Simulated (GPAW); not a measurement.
Here is a GPAW 26.7.0 calculation.

The input run.py:

```python
from ase import Atoms
from ase.filters import FrechetCellFilter
from ase.io import write
from ase.optimize import BFGS
from ase.units import GPa
from gpaw import GPAW, PW, setup_paths

setup_paths.insert(0, '.')

atoms = Atoms(['Ir', 'Rh', 'Rh', 'Rh'],
              cell=[[3.81706029, 0.0, 0.0],
                    [0.0, 3.81706029, 0.0],
                    [0.0, 0.0, 3.81706029]],
              scaled_positions=[[0.0, 0.0, 0.0],
                                [0.5, 0.5, 0.0],
                                [0.5, 0.0, 0.5],
                                [0.0, 0.5, 0.5]],
              pbc=True)

calc = GPAW(mode=PW(600),
            xc='PBEsol',
            kpts={'size': (6, 6, 6), 'gamma': True},
            occupations={'name': 'fermi-dirac', 'width': 0.05},
            nbands=52,
            convergence={'density': 1e-05, 'forces': 0.0001},
            maxiter=150,
            txt='gpaw.txt')
atoms.calc = calc
opt = BFGS(FrechetCellFilter(atoms, scalar_pressure=30 * GPa), trajectory='relax.traj', logfile='-')
done = opt.run(fmax=0.02, steps=60)
calc.write('gs.gpw')
write('result.traj', atoms)
print('Converged:', done)
print('Cell:', atoms.cell.cellpar().round(4))
print('Volume:', round(atoms.get_volume(), 4))
print(atoms.get_scaled_positions().round(5))
```

Potentials or basis: PAW data sets generated in the run's folder for this functional, pw.

Command:

```sh
$ gpaw-setup -f PBEsol Ir Rh
$ OMP_NUM_THREADS=1 python run.py
```

**Question.** Predict the space group after relaxing (to 0.05 Å).

**Answer.** Pm-3m (No. 221).

**Question.** Predict the band gap on the k mesh.

**Answer.** None (metal or under the smearing width).

**Question.** Estimate the relaxed volume.

**Answer.** 12.66 Å³/atom.

**Question.** Predict the relaxed cell.

**Answer.** a = 3.700 Å, b = 3.700 Å, c = 3.700 Å, α = 90.00°, β = 90.00°, γ = 90.00°.

Step by step:
| step | energy change (eV) | largest force (eV/Å) | pressure (GPa) | volume (Å³) |
| --- | --- | --- | --- | --- |
| 1 | 0.0000 | 0.0000 | -4.67 | 55.61 |
| 2 | 0.0029 | 0.0000 | 5.53 | 53.85 |
| 3 | 0.4271 | 0.0000 | 33.91 | 50.23 |
| 4 | 0.3366 | 0.0000 | 29.68 | 50.68 |
| 5 | 0.3430 | 0.0000 | 30.00 | 50.65 |

Caveat: the real-space grid changes only in steps as the cell moves. Spin-orbit coupling is left out, which matters for the levels of Ir.

Timing: the PBEsol cell relaxation behind this (4 atoms in its input) needed 2.4 min of wall time on one thread of Intel Xeon Platinum 8488C (Sapphire Rapids). The host was shared with other jobs, which can slow a run.
